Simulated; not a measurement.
**C₁₀H₁₉NO₂Zr: a spread of methods and bases**

Aim: run C₁₀H₁₉NO₂Zr under a spread of inputs, and see what each costs and gives.

Computed with an electronic-structure code, Gaussian basis. Level: the settings change from run to run.

### 1 The geometry

The structure was relaxed beforehand with PBE0-D4 in a triple-zeta def2 set. Zr takes a core potential in def2 sets; no spin-orbit term is included.

SMILES `C[O][Zr]1234([O]C)([N](C)C)[C@@H]5[C@H]1[C@H]2[C@@]3(C)[C@@H]54`, 33 atoms, charge 0, spin multiplicity 1.

Atoms are counted from 1 here; the program's logs count them from 0.

Bond lengths: C1–O2 1.383 Å, C1–H15 1.099 Å, C1–H16 1.097 Å, C1–H17 1.097 Å, O2–Zr3 1.940 Å, Zr3–O4 1.940 Å, Zr3–N6 2.055 Å, Zr3–C9 2.561 Å, Zr3–C10 2.561 Å, Zr3–C11 2.534 Å, Zr3–C12 2.552 Å, Zr3–C14 2.535 Å, O4–C5 1.383 Å, C5–H18 1.097 Å, C5–H19 1.097 Å, C5–H20 1.099 Å, N6–C7 1.438 Å, N6–C8 1.438 Å and more. Angles: O2–C1–H15 111.5°, O2–C1–H16 111.0°, O2–C1–H17 110.6°, H15–C1–H16 108.0°, H15–C1–H17 107.8°, H16–C1–H17 107.8°, C1–O2–Zr3 157.7°, O2–Zr3–O4 110.5°, O2–Zr3–N6 103.4°, O2–Zr3–C9 86.3°, O2–Zr3–C10 112.7°, O2–Zr3–C11 139.2°, O2–Zr3–C12 121.8°, O2–Zr3–C14 91.0°, O4–Zr3–N6 103.4°, O4–Zr3–C9 112.4°, O4–Zr3–C10 86.1°, O4–Zr3–C11 91.3° and more.

### 2 RPA/x2c-TZVPPall

Set apart from the defaults: atoms shaken by 0.15 Å.

Input file in.yaml:

```yaml
crystal:
  periodic: [false, false, false]
  atoms:
    - {symbol: C, position_ang: [-1.738004, 3.196318, 0.397616]}
    - {symbol: O, position_ang: [-1.501079, 1.717514, 0.405262]}
    - {symbol: Zr, position_ang: [-0.503340, 0.205861, -0.226674]}
    - {symbol: O, position_ang: [-1.625106, -0.833760, -1.569966]}
    - {symbol: C, position_ang: [-2.189626, -1.436241, -2.503581]}
    - {symbol: N, position_ang: [-0.506645, -0.982728, 1.382589]}
    - {symbol: C, position_ang: [-0.115113, -0.370679, 2.915895]}
    - {symbol: C, position_ang: [-0.528686, -2.467046, 1.508706]}
    - {symbol: C, position_ang: [0.814943, 1.836648, -1.544485]}
    - {symbol: C, position_ang: [0.894526, 0.640253, -2.294439]}
    - {symbol: C, position_ang: [1.527467, -0.371824, -1.775342]}
    - {symbol: C, position_ang: [2.082024, 0.283080, -0.378473]}
    - {symbol: C, position_ang: [2.620369, -0.507005, 0.651506]}
    - {symbol: C, position_ang: [1.775856, 1.586405, 0.023373]}
    - {symbol: H, position_ang: [-0.918403, 4.072435, 0.213071]}
    - {symbol: H, position_ang: [-2.861412, 3.214766, -0.232566]}
    - {symbol: H, position_ang: [-2.002651, 3.614197, 1.188104]}
    - {symbol: H, position_ang: [-2.807803, -0.946958, -3.233021]}
    - {symbol: H, position_ang: [-2.576204, -2.398322, -2.529330]}
    - {symbol: H, position_ang: [-1.616023, -1.357497, -3.414279]}
    - {symbol: H, position_ang: [0.730330, -0.774973, 3.350981]}
    - {symbol: H, position_ang: [-0.226721, 0.653253, 2.777754]}
    - {symbol: H, position_ang: [-1.090024, -1.051644, 3.445677]}
    - {symbol: H, position_ang: [-0.948645, -3.137639, 1.908486]}
    - {symbol: H, position_ang: [-0.506484, -2.569457, 0.340977]}
    - {symbol: H, position_ang: [0.650422, -2.869165, 1.613017]}
    - {symbol: H, position_ang: [0.378983, 2.821375, -1.857856]}
    - {symbol: H, position_ang: [0.330009, 0.730953, -3.221249]}
    - {symbol: H, position_ang: [1.512431, -1.531518, -1.908766]}
    - {symbol: H, position_ang: [2.443110, -1.438222, 0.566577]}
    - {symbol: H, position_ang: [3.872687, -0.544126, 0.749299]}
    - {symbol: H, position_ang: [2.848526, -0.040774, 1.365953]}
    - {symbol: H, position_ang: [2.058324, 2.095323, 0.550972]}
basis:
  gaussian: {orbitals: x2c-TZVPPall}
hamiltonian: {xc: {name: PBE}}
correlation: {method: rpa}
```

Command:

```sh
$ dft run in.yaml --threads 11 --pin off --events-out ev --progress --plain --max-ram 166912MiB --backend cuda --devices 0, --max-vram 75GiB
```

Log:

```text
Functional definition: PBE
  name "PBE"
  cite "Perdew, Burke & Ernzerhof, Phys. Rev. Lett. 77, 3865 (1996) doi:10.1103/PhysRevLett.77.3865"
  parent pbe
  parameter kappa = 0.804
  parameter beta = 0.06672455060314922
  exchange = pbe_x(kappa = kappa, mu = beta*pi^2/3)
  correlation = pbe_c(beta = beta)
4515 factors; integrals over basis functions are off by at most 1.1e-3 eV
mean field evaluation 1: about -114102.5245 eV, gradient 1.5e2 eV
mean field evaluation 2: about -114102.4959 eV, gradient 1.5e2 eV
mean field evaluation 4: about -114135.7249 eV, gradient 9.3e1 eV
mean field evaluation 8: about -114153.2144 eV, gradient 3.8e0 eV
mean field evaluation 16: about -114153.2432 eV, gradient 1.2e-2 eV
mean field evaluation 32: about -114063.9740 eV, gradient 1.6e2 eV
mean field -114153.24323148 eV, -4195.0543129097 hartree, gradient 8.8e-6 eV, S^2 0.000000; 2 other end points of the search recorded, 0 dependent functions left out
27 core orbitals not correlated: weight in the atoms' cores, before any rotation towards them, 1.000 or more for the frozen orbitals, at most 0.000 for the correlated occupied ones
reference -114015.80559264 eV, -4190.0035728409 hartree; 44, 44 occupied and 677, 677 virtual orbitals, 4515 factors
Total energy: -114137.21619476 eV, -4194.4653301737 hartree
Relativity: scalar
```

Run time: 12 s. Hardware: 1 × H100 with 11 threads, shared host; peak host memory 6.1 GiB.

### 3 CAM-B3LYP/def2-SVPD

This run has D4 dispersion.

Input file in.yaml:

```yaml
crystal:
  periodic: [false, false, false]
  atoms:
    - {symbol: C, position_ang: [-1.817937, 3.115600, 0.500122]}
    - {symbol: O, position_ang: [-1.524870, 1.770098, 0.372286]}
    - {symbol: Zr, position_ang: [-0.575664, 0.190431, -0.232197]}
    - {symbol: O, position_ang: [-1.694339, -0.862917, -1.415924]}
    - {symbol: C, position_ang: [-2.117610, -1.439067, -2.599761]}
    - {symbol: N, position_ang: [-0.452264, -0.966997, 1.460782]}
    - {symbol: C, position_ang: [-0.262256, -0.428232, 2.780372]}
    - {symbol: C, position_ang: [-0.388506, -2.403293, 1.439794]}
    - {symbol: C, position_ang: [0.949329, 1.801888, -1.511452]}
    - {symbol: C, position_ang: [0.880530, 0.637640, -2.290768]}
    - {symbol: C, position_ang: [1.496250, -0.409198, -1.562870]}
    - {symbol: C, position_ang: [1.972861, 0.110969, -0.338116]}
    - {symbol: C, position_ang: [2.775368, -0.620346, 0.683761]}
    - {symbol: C, position_ang: [1.607956, 1.475820, -0.301138]}
    - {symbol: H, position_ang: [-0.972358, 3.743818, 0.187403]}
    - {symbol: H, position_ang: [-2.686515, 3.388851, -0.111225]}
    - {symbol: H, position_ang: [-2.051155, 3.361998, 1.543093]}
    - {symbol: H, position_ang: [-2.963523, -0.886344, -3.026186]}
    - {symbol: H, position_ang: [-2.443415, -2.472488, -2.430621]}
    - {symbol: H, position_ang: [-1.313527, -1.458468, -3.348504]}
    - {symbol: H, position_ang: [0.715199, -0.703224, 3.209944]}
    - {symbol: H, position_ang: [-0.326803, 0.663633, 2.768568]}
    - {symbol: H, position_ang: [-1.031774, -0.792054, 3.478661]}
    - {symbol: H, position_ang: [-1.161637, -2.850227, 2.083715]}
    - {symbol: H, position_ang: [-0.549912, -2.785832, 0.427847]}
    - {symbol: H, position_ang: [0.582940, -2.786274, 1.793755]}
    - {symbol: H, position_ang: [0.542452, 2.768568, -1.771122]}
    - {symbol: H, position_ang: [0.411092, 0.545103, -3.259513]}
    - {symbol: H, position_ang: [1.602851, -1.433805, -1.892945]}
    - {symbol: H, position_ang: [2.522403, -1.681224, 0.707554]}
    - {symbol: H, position_ang: [3.843469, -0.538890, 0.459319]}
    - {symbol: H, position_ang: [2.615818, -0.214205, 1.683590]}
    - {symbol: H, position_ang: [1.815539, 2.158660, 0.511764]}
basis:
  gaussian: {orbitals: def2-SVPD}
hamiltonian: {xc: {name: CAM-B3LYP}, dispersion: d4}
```

Launched as before.

Log:

```text
Functional definition: CAM-B3LYP
  name "CAM-B3LYP"
  cite "Yanai, Tew & Handy, Chem. Phys. Lett. 393, 51 (2004) doi:10.1016/j.cplett.2004.06.011"
  cite "Iikura, Tsuneda, Yanai & Hirao, J. Chem. Phys. 115, 3540 (2001) doi:10.1063/1.1383587"
  cite "Becke, Phys. Rev. A 38, 3098 (1988) doi:10.1103/PhysRevA.38.3098"
  cite "Lee, Yang & Parr, Phys. Rev. B 37, 785 (1988) doi:10.1103/PhysRevB.37.785"
  cite "Vosko, Wilk & Nusair, Can. J. Phys. 58, 1200 (1980) doi:10.1139/p80-159"
  parameter alpha = 0.19
  parameter beta = 0.46
  parameter omega = 0.33/bohr
  parameter ac = 0.81
  # Exact exchange under (alpha + beta erf(omega r))/r, Becke's under what is left of 1/r.
  exchange = (1 - alpha - beta)*b88_x + beta*b88_x_sr(omega) + alpha*exact_x + beta*exact_x_lr(omega)
  correlation = (1 - ac)*vwn5_c + ac*lyp_c
3773 factors; their error is unknown
1409 factors; integrals over basis functions are off by at most 2.9e-6 eV
mean field evaluation 1: about -17507.8302 eV, gradient 9.8e1 eV
mean field evaluation 2: about -17488.9430 eV, gradient 1.4e2 eV
mean field evaluation 4: about -17528.4973 eV, gradient 5.6e0 eV
mean field evaluation 8: about -17528.5665 eV, gradient 2.1e-1 eV
mean field evaluation 16: about -17528.4737 eV, gradient 7.4e-4 eV
mean field -17528.47374543 eV, -644.1595289184 hartree, gradient 5.1e-5 eV, S^2 0.000000; 0 other end points of the search recorded, 0 dependent functions left out
reference -17528.47397159 eV, -644.1595372295 hartree; 57, 57 occupied and 395, 395 virtual orbitals, 3773 factors
Total energy: -17529.33818967 eV, -644.1912966581 hartree
```

Run time: 4 s. Hardware: 1 × H100 with 11 threads, shared host.

### 4 SVWN5/def2-SVPD

This run has multiplicity 3.

Edit in.yaml of step 3 so:

```diff
@@ -38,2 +38,4 @@
   gaussian: {orbitals: def2-SVPD}
-hamiltonian: {xc: {name: CAM-B3LYP}, dispersion: d4}
+magnetization: {spin_polarized: true, initial_magnetization: 2}
+hamiltonian: {xc: {name: SVWN5}}
+output: {forces: true}
```

Same command.

Log:

```text
Functional definition: SVWN5
  name "SVWN5"
  cite "Dirac, Proc. Camb. Phil. Soc. 26, 376 (1930) doi:10.1017/S0305004100016108"
  cite "Slater, Phys. Rev. 81, 385 (1951) doi:10.1103/PhysRev.81.385"
  cite "Vosko, Wilk & Nusair, Can. J. Phys. 58, 1200 (1980) doi:10.1139/p80-159"
  exchange = slater_x
  correlation = vwn5_c
3729 factors; their error is unknown
mean field evaluation 1: about -17347.3929 eV, gradient 9.5e1 eV
mean field evaluation 2: about -16909.7056 eV, gradient 2.9e2 eV
mean field evaluation 4: about -17369.3266 eV, gradient 6.4e1 eV
mean field evaluation 8: about -17391.5774 eV, gradient 4.3e0 eV
mean field evaluation 16: about -17391.4855 eV, gradient 3.2e-1 eV
mean field evaluation 32: about -17391.4859 eV, gradient 1.3e-5 eV
mean field evaluation 64: about -17391.4638 eV, gradient 1.7e0 eV
mean field evaluation 96: about -17390.6120 eV, gradient 2.7e0 eV
mean field -17391.48592493 eV, -639.1253193687 hartree, gradient 1.4e-5 eV, S^2 2.002381; 10 other end points of the search recorded, 0 dependent functions left out
the calculation of the forces begins
reference -17391.48602545 eV, -639.1253230627 hartree; 58, 56 occupied and 394, 396 virtual orbitals, 3729 factors
Total energy: -17391.48602545 eV, -639.1253230627 hartree
Atom 0 at    -1.817937     3.115600     0.500122 Å, force     0.119258    -1.136993    -0.059458 eV/Å
Atom 1 at    -1.524870     1.770098     0.372286 Å, force    -0.800518     1.044090     0.341941 eV/Å
Atom 2 at    -0.575664     0.190431    -0.232197 Å, force     1.747898     1.748966    -2.788871 eV/Å
Atom 3 at    -1.694339    -0.862917    -1.415924 Å, force    -0.911088    -0.618330    -0.788617 eV/Å
Atom 4 at    -2.117610    -1.439067    -2.599761 Å, force     0.229871     0.456217     1.023464 eV/Å
Atom 5 at    -0.452264    -0.966997     1.460782 Å, force     1.012134    -1.137929     1.585564 eV/Å
Atom 6 at    -0.262256    -0.428232     2.780372 Å, force    -0.409876    -0.030516    -0.665264 eV/Å
Atom 7 at    -0.388506    -2.403293     1.439794 Å, force    -0.368309     0.663375    -0.193855 eV/Å
Atom 8 at     0.949329     1.801888    -1.511452 Å, force    -0.250732     0.913179     1.571738 eV/Å
Atom 9 at     0.880530     0.637640    -2.290768 Å, force    -0.442718    -1.757161    -0.232689 eV/Å
Atom 10 at     1.496250    -0.409198    -1.562870 Å, force    -0.024422    -0.339398    -0.082180 eV/Å
Atom 11 at     1.972861     0.110969    -0.338116 Å, force     0.278029    -0.385100     0.607520 eV/Å
Atom 12 at     2.775368    -0.620346     0.683761 Å, force    -0.402777     0.470860    -0.656644 eV/Å
Atom 13 at     1.607956     1.475820    -0.301138 Å, force     0.008540     0.185497     0.249250 eV/Å
Atom 14 at    -0.972358     3.743818     0.187403 Å, force     0.487235     0.303271    -0.169778 eV/Å
Atom 15 at    -2.686515     3.388851    -0.111225 Å, force    -0.461355     0.163457    -0.308817 eV/Å
Atom 16 at    -2.051155     3.361998     1.543093 Å, force    -0.113964     0.216104     0.618094 eV/Å
Atom 17 at    -2.963523    -0.886344    -3.026186 Å, force    -0.451501     0.271995    -0.236847 eV/Å
Atom 18 at    -2.443415    -2.472488    -2.430621 Å, force    -0.175694    -0.641802     0.034167 eV/Å
Atom 19 at    -1.313527    -1.458468    -3.348504 Å, force     0.465738    -0.000102    -0.372103 eV/Å
Atom 20 at     0.715199    -0.703224     3.209944 Å, force     0.477716    -0.264120     0.076614 eV/Å
Atom 21 at    -0.326803     0.663633     2.768568 Å, force    -0.003026     0.454288    -0.143717 eV/Å
Atom 22 at    -1.031774    -0.792054     3.478661 Å, force    -0.346606    -0.326249     0.393620 eV/Å
Atom 23 at    -1.161637    -2.850227     2.083715 Å, force    -0.340943    -0.216024     0.471785 eV/Å
Atom 24 at    -0.549912    -2.785832     0.427847 Å, force    -0.032757    -0.032521    -0.474335 eV/Å
Atom 25 at     0.582940    -2.786274     1.793755 Å, force     0.494935    -0.015965     0.242466 eV/Å
Atom 26 at     0.542452     2.768568    -1.771122 Å, force    -0.178289     0.615958    -0.143650 eV/Å
Atom 27 at     0.411092     0.545103    -3.259513 Å, force    -0.219921    -0.083519    -0.613728 eV/Å
Atom 28 at     1.602851    -1.433805    -1.892945 Å, force     0.139883    -0.584622    -0.168823 eV/Å
Atom 29 at     2.522403    -1.681224     0.707554 Å, force    -0.152027    -0.634835    -0.060090 eV/Å
Atom 30 at     3.843469    -0.538890     0.459319 Å, force     0.524339     0.023736    -0.091011 eV/Å
Atom 31 at     2.615818    -0.214205     1.683590 Å, force    -0.090647     0.308912     0.564390 eV/Å
Atom 32 at     1.815539     2.158660     0.511764 Å, force     0.191596     0.365281     0.469866 eV/Å
Dipole moment:     0.075770    -0.264101     0.391044 e Å
```

It took 15 s on 1 × H100 with 11 threads, shared host.

Largest force 3.727 eV/Å, dipole 2.30 D, ⟨S²⟩ 2.002.

### 5 wB97M-V/def2-mTZVPP

Set apart from the defaults: charge +1, multiplicity 2, atoms shaken by 0.08 Å, high accuracy.

Input file in.yaml:

```yaml
crystal:
  periodic: [false, false, false]
  atoms:
    - {symbol: C, position_ang: [-1.798739, 3.162693, 0.353436]}
    - {symbol: O, position_ang: [-1.433230, 1.731047, 0.206109]}
    - {symbol: Zr, position_ang: [-0.597294, 0.249399, -0.281594]}
    - {symbol: O, position_ang: [-1.690478, -0.731097, -1.423852]}
    - {symbol: C, position_ang: [-2.193651, -1.495139, -2.706298]}
    - {symbol: N, position_ang: [-0.458235, -1.000768, 1.363492]}
    - {symbol: C, position_ang: [-0.255664, -0.492079, 2.681064]}
    - {symbol: C, position_ang: [-0.397676, -2.378583, 1.475294]}
    - {symbol: C, position_ang: [0.799395, 1.776889, -1.509208]}
    - {symbol: C, position_ang: [0.832198, 0.733929, -2.227366]}
    - {symbol: C, position_ang: [1.663526, -0.376884, -1.557826]}
    - {symbol: C, position_ang: [2.167451, 0.176529, -0.358578]}
    - {symbol: C, position_ang: [2.758026, -0.656304, 0.708147]}
    - {symbol: C, position_ang: [1.459411, 1.380628, -0.267670]}
    - {symbol: H, position_ang: [-0.950691, 3.660966, 0.245836]}
    - {symbol: H, position_ang: [-2.703351, 3.349790, -0.120931]}
    - {symbol: H, position_ang: [-2.142826, 3.431130, 1.536700]}
    - {symbol: H, position_ang: [-3.060910, -0.837919, -2.900621]}
    - {symbol: H, position_ang: [-2.331563, -2.504316, -2.465456]}
    - {symbol: H, position_ang: [-1.196065, -1.486065, -3.425788]}
    - {symbol: H, position_ang: [0.767491, -0.563363, 3.268386]}
    - {symbol: H, position_ang: [-0.273505, 0.478123, 2.682455]}
    - {symbol: H, position_ang: [-0.988486, -0.829163, 3.533658]}
    - {symbol: H, position_ang: [-1.126392, -2.847722, 2.183378]}
    - {symbol: H, position_ang: [-0.502557, -2.728907, 0.501458]}
    - {symbol: H, position_ang: [0.583097, -2.913454, 1.891519]}
    - {symbol: H, position_ang: [0.537003, 2.656860, -1.835761]}
    - {symbol: H, position_ang: [0.543910, 0.487329, -3.399626]}
    - {symbol: H, position_ang: [1.546622, -1.579498, -1.869988]}
    - {symbol: H, position_ang: [2.528595, -1.717595, 0.675713]}
    - {symbol: H, position_ang: [3.923454, -0.623939, 0.334336]}
    - {symbol: H, position_ang: [2.497911, -0.243134, 1.672510]}
    - {symbol: H, position_ang: [1.752517, 2.041717, 0.459567]}
basis:
  gaussian: {orbitals: def2-mTZVPP}
total_charge: 1
magnetization: {spin_polarized: true, initial_magnetization: 1}
hamiltonian: {xc: {name: wB97M-V}}
accuracy: high
```

Same command.

Log:

```text
Functional definition: wB97M-V
  name "wB97M-V"
  cite "Mardirossian & Head-Gordon, J. Chem. Phys. 144, 214110 (2016) doi:10.1063/1.4952647"
  cite "Becke, J. Chem. Phys. 107, 8554 (1997) doi:10.1063/1.475007"
  cite "Vydrov & Van Voorhis, J. Chem. Phys. 133, 244103 (2010) doi:10.1063/1.3521275"
  # Of w^i u^j: cxij and so on, Table III.
  parameter omega = 0.3/bohr
  parameter cx = 0.15
  parameter cx01 = 1.007
  parameter cx10 = 0.259
  parameter css00 = 0.443
  parameter css04 = -1.437
  parameter css10 = -4.535
  parameter css20 = -3.390
  parameter css43 = 4.278
  parameter cos00 = 1.000
  parameter cos10 = 1.358
  parameter cos20 = 2.924
  parameter cos21 = -8.812
  parameter cos60 = -1.390
  parameter cos61 = 9.142
  parameter b = 6.0
  parameter c = 0.01
  gx(w, u) = 1 - cx + cx01*u + cx10*w
  gss(w, u) = css00 + css04*u^4 + css10*w + css20*w^2 + css43*w^4*u^3
  gos(w, u) = cos00 + cos10*w + (cos20 + cos21*u)*w^2 + (cos60 + cos61*u)*w^6
  exchange = spin_sum(e_x_unif_sr(omega)*gx(b97_w, b97_u_x)) + cx*exact_x_sr(omega) + exact_x_lr(omega)
  correlation = spin_sum(e_c_pw_mod_same_spin*gss(b97_w, b97_u_same))
      + integral(e_c_pw_mod_opposite_spin*gos(b97_w_opposite, b97_u_opposite)) + vv10(b, c)
8818 factors; integrals over basis functions are off by at most 1.9e-7 eV
1068 factors; integrals over basis functions are off by at most 2.2e-9 eV
mean field evaluation 1: about -17505.4445 eV, gradient 7.9e1 eV
mean field evaluation 2: about -17500.1811 eV, gradient 9.1e1 eV
mean field evaluation 4: about -17530.4674 eV, gradient 5.1e0 eV
mean field evaluation 8: about -17531.0570 eV, gradient 8.7e-1 eV
mean field evaluation 16: about -17531.0696 eV, gradient 2.0e-2 eV
mean field evaluation 32: about -17531.0696 eV, gradient 6.7e-5 eV
mean field -17531.06964710 eV, -644.2549265450 hartree, gradient 6.9e-8 eV, S^2 0.755967; 2 other end points of the search recorded, 0 dependent functions left out
reference -17531.06965790 eV, -644.2549269419 hartree; 57, 56 occupied and 333, 334 virtual orbitals, 8818 factors
Total energy: -17531.06965790 eV, -644.2549269419 hartree
```

It took 30 s on 1 × H100 with 11 threads, shared host; peak host memory 4.1 GiB.

⟨S²⟩ 0.756.

### 6 HSE06/def2-TZVPD

This run has atoms shaken by 0.03 Å.

Input file in.yaml:

```yaml
crystal:
  periodic: [false, false, false]
  atoms:
    - {symbol: C, position_ang: [-1.735222, 3.131971, 0.489097]}
    - {symbol: O, position_ang: [-1.488289, 1.721050, 0.354091]}
    - {symbol: Zr, position_ang: [-0.553703, 0.151987, -0.257619]}
    - {symbol: O, position_ang: [-1.632223, -0.864203, -1.396129]}
    - {symbol: C, position_ang: [-2.097342, -1.404798, -2.562269]}
    - {symbol: N, position_ang: [-0.427426, -0.971205, 1.417659]}
    - {symbol: C, position_ang: [-0.248088, -0.473609, 2.717642]}
    - {symbol: C, position_ang: [-0.380127, -2.436617, 1.372388]}
    - {symbol: C, position_ang: [0.949482, 1.834876, -1.477095]}
    - {symbol: C, position_ang: [0.931293, 0.669113, -2.256657]}
    - {symbol: C, position_ang: [1.450817, -0.400327, -1.534503]}
    - {symbol: C, position_ang: [1.943724, 0.097085, -0.293309]}
    - {symbol: C, position_ang: [2.748875, -0.635229, 0.676190]}
    - {symbol: C, position_ang: [1.637461, 1.432132, -0.357219]}
    - {symbol: H, position_ang: [-0.967098, 3.751571, 0.171971]}
    - {symbol: H, position_ang: [-2.670254, 3.407157, -0.082160]}
    - {symbol: H, position_ang: [-2.046658, 3.371929, 1.550345]}
    - {symbol: H, position_ang: [-2.928594, -0.875015, -3.018789]}
    - {symbol: H, position_ang: [-2.446993, -2.413198, -2.483994]}
    - {symbol: H, position_ang: [-1.310149, -1.478186, -3.335095]}
    - {symbol: H, position_ang: [0.701578, -0.723909, 3.204623]}
    - {symbol: H, position_ang: [-0.323814, 0.723713, 2.738514]}
    - {symbol: H, position_ang: [-0.997419, -0.830857, 3.526234]}
    - {symbol: H, position_ang: [-1.198130, -2.881288, 2.072411]}
    - {symbol: H, position_ang: [-0.545718, -2.774783, 0.474636]}
    - {symbol: H, position_ang: [0.608351, -2.811248, 1.812595]}
    - {symbol: H, position_ang: [0.530052, 2.759596, -1.775881]}
    - {symbol: H, position_ang: [0.398036, 0.531171, -3.269007]}
    - {symbol: H, position_ang: [1.532185, -1.436900, -1.903391]}
    - {symbol: H, position_ang: [2.503631, -1.728820, 0.702789]}
    - {symbol: H, position_ang: [3.828373, -0.552673, 0.435219]}
    - {symbol: H, position_ang: [2.581544, -0.211921, 1.647875]}
    - {symbol: H, position_ang: [1.806428, 2.160204, 0.474052]}
basis:
  gaussian: {orbitals: def2-TZVPD}
hamiltonian: {xc: {name: HSE06}}
```

The command is unchanged.

Log:

```text
Functional definition: HSE06
  name "HSE06"
  cite "Heyd, Scuseria & Ernzerhof, J. Chem. Phys. 118, 8207 (2003) doi:10.1063/1.1564060"
  cite "Krukau, Vydrov, Izmaylov & Scuseria, J. Chem. Phys. 125, 224106 (2006) doi:10.1063/1.2404663"
  cite "Heyd & Scuseria, J. Chem. Phys. 120, 7274 (2004) doi:10.1063/1.1668634"
  cite "Ernzerhof & Perdew, J. Chem. Phys. 109, 3313 (1998) doi:10.1063/1.476928"
  cite "Perdew, Burke & Ernzerhof, Phys. Rev. Lett. 77, 3865 (1996) doi:10.1103/PhysRevLett.77.3865"
  parent pbe
  parameter a = 0.25
  parameter omega = 0.11/bohr
  # The whole range is PBE's own exchange, as in plane waves. The composition of these papers is wPBEh.
  exchange = pbe_x - a*pbe_x_sr(omega) + a*exact_x_sr(omega)
  correlation = pbe_c
3655 factors; their error is unknown
395 factors; integrals over basis functions are off by at most 1.9e-7 eV
mean field evaluation 1: about -17498.7851 eV, gradient 1.3e2 eV
mean field evaluation 2: about -17393.3535 eV, gradient 2.4e2 eV
mean field evaluation 4: about -17532.8378 eV, gradient 1.8e1 eV
mean field evaluation 8: about -17533.5154 eV, gradient 2.3e-1 eV
mean field evaluation 16: about -17533.4949 eV, gradient 5.9e-3 eV
mean field -17533.49492549 eV, -644.3440538821 hartree, gradient 4.8e-5 eV, S^2 0.000000; 0 other end points of the search recorded, 0 dependent functions left out
reference -17533.49501435 eV, -644.3440571477 hartree; 57, 57 occupied and 641, 641 virtual orbitals, 3655 factors
Total energy: -17533.49501435 eV, -644.3440571477 hartree
```

Wall time 4.1 s (1 × H100 with 11 threads, shared host).

(Part 1 of 2 ends here.)

Hardware for the timed runs behind this: one NVIDIA H100 GPU, with 11 threads (processor not recorded). The program was a development build.
